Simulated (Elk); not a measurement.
Set up this calculation in Elk 11.2.3 (patched build), as the native input.

| Property | Result |
| --- | --- |
| Task | band structure |
| Functional | LDA |
| Potentials or basis | APW+lo |
| rgkmax | 8 |
| k mesh | 9 × 9 × 7 |
| Occupations | fermi-dirac, width 0.05 eV |
| Spin | no spin polarisation |
| Band path | G-X-M-G-Z-R-A-Z |
| Local orbitals added to the species files | ["Si d", "Mg d"] |
| tasks | [0, 21] |
| Muffin-tin radii | Si 2.2, Mg 2.2 bohr |
| gmaxvr | 14 |
| lmaxapw | 10 |
| lmaxo | 10 |
| nrmtscf | 1.5 |
| nempty | 8 |
| epspot | 1e-06 |
| epsengy | 1e-05 |
| maxscl | 120 |
| tforce | yes |

The system is MgSi.

```
Si Mg
1.0
     2.90839    0.00000    0.00000
     0.00000    2.90839    0.00000
     0.00000    0.00000    4.10343
Si Mg
1 1
Cartesian
  1.4542 1.4542 2.0517
  0.0000 0.0000 0.0000
```

The cell comes from a database or a generator and needn't be the stable form of this composition.

One way to write it, as run:

elk.in

```
tasks
  0
  21

xctype
  3

rgkmax
  8.0

gmaxvr
  14.0

lmaxapw
  10

lmaxo
  10

nrmtscf
  1.5

nempty
  8

epspot
  1e-06

epsengy
  1e-05

maxscl
  120

stype
  3

swidth
  0.001837466

tforce
  .true.

plot1d
  8 80
  0.0 0.0 0.0
  0.0 0.5 0.0
  0.5 0.5 0.0
  0.0 0.0 0.0
  0.0 0.0 0.5
  0.0 0.5 0.5
  0.5 0.5 0.5
  0.0 0.0 0.5

sppath
  './'

avec
  5.49606812250 0.00000000000 0.00000000000
  0.00000000000 5.49606812250 0.00000000000
  0.00000000000 0.00000000000 7.75435320239

atoms
  2
  'Si.in'
  1
  0.5000000000 0.5000000000 0.5000000000   0.000 0.000 0.000
  'Mg.in'
  1
  0.0000000000 0.0000000000 0.0000000000   0.000 0.000 0.000

ngridk
  9 9 7
```

Si.in

```
 'Si'                                       : spsymb
 'silicon'                                  : spname
  -14.0000                                  : spzn
   51196.73458                              : spmass
  0.534522E-06    2.2000    46.0261    400    : rminsp, rmt, rmaxsp, nrmt
   7                                        : nstsp
   1   0   1   2.00000  T                   : nsp, lsp, ksp, occsp, spcore
   2   0   1   2.00000  T
   2   1   1   2.00000  T
   2   1   2   4.00000  T
   3   0   1   2.00000  F
   3   1   1   1.00000  F
   3   1   2   1.00000  F
   1                                        : apword
    0.1500   0  F                           : apwe0, apwdm, apwve
   0                                        : nlx
  3    : nlorb
   0   2                                    : lorbl, lorbord
    0.1500   0  F                           : lorbe0, lorbdm, lorbve
    0.1500   1  F
   1   2                                    : lorbl, lorbord
    0.1500   0  F                           : lorbe0, lorbdm, lorbve
    0.1500   1  F
   2   2
    0.3000   0  F
    0.3000   1  F
```

Mg.in

```
 'Mg'                                       : spsymb
 'magnesium'                                : spname
  -12.0000                                  : spzn
   44305.30466                              : spmass
  0.577350E-06    2.2000    43.7580    400    : rminsp, rmt, rmaxsp, nrmt
   5                                        : nstsp
   1   0   1   2.00000  T                   : nsp, lsp, ksp, occsp, spcore
   2   0   1   2.00000  F
   2   1   1   2.00000  F
   2   1   2   4.00000  F
   3   0   1   2.00000  F
   1                                        : apword
    0.1500   0  F                           : apwe0, apwdm, apwve
   0                                        : nlx
  5    : nlorb
   0   2                                    : lorbl, lorbord
    0.1500   0  F                           : lorbe0, lorbdm, lorbve
    0.1500   1  F
   1   2                                    : lorbl, lorbord
    0.1500   0  F                           : lorbe0, lorbdm, lorbve
    0.1500   1  F
   0   2                                    : lorbl, lorbord
    0.1500   0  F                           : lorbe0, lorbdm, lorbve
   -2.9139   0  T
   1   2                                    : lorbl, lorbord
    0.1500   0  F                           : lorbe0, lorbdm, lorbve
   -1.7134   0  T
   2   2
    0.3000   0  F
    0.3000   1  F
```

Potentials or basis: APW+lo.

The run is started by

```sh
$ OMP_NUM_THREADS=2 elk
```

It gave:

```json
{"Band gap along the path": "none (metal or under the smearing width)", "Density of states at the Fermi level": "0.86 states/eV per cell"}
```

Caveat: some core charge leaks from the spheres.

Wall time 17 s on 2 threads of Arm Neoverse V2 (shared host), peak memory 0.1 GiB.
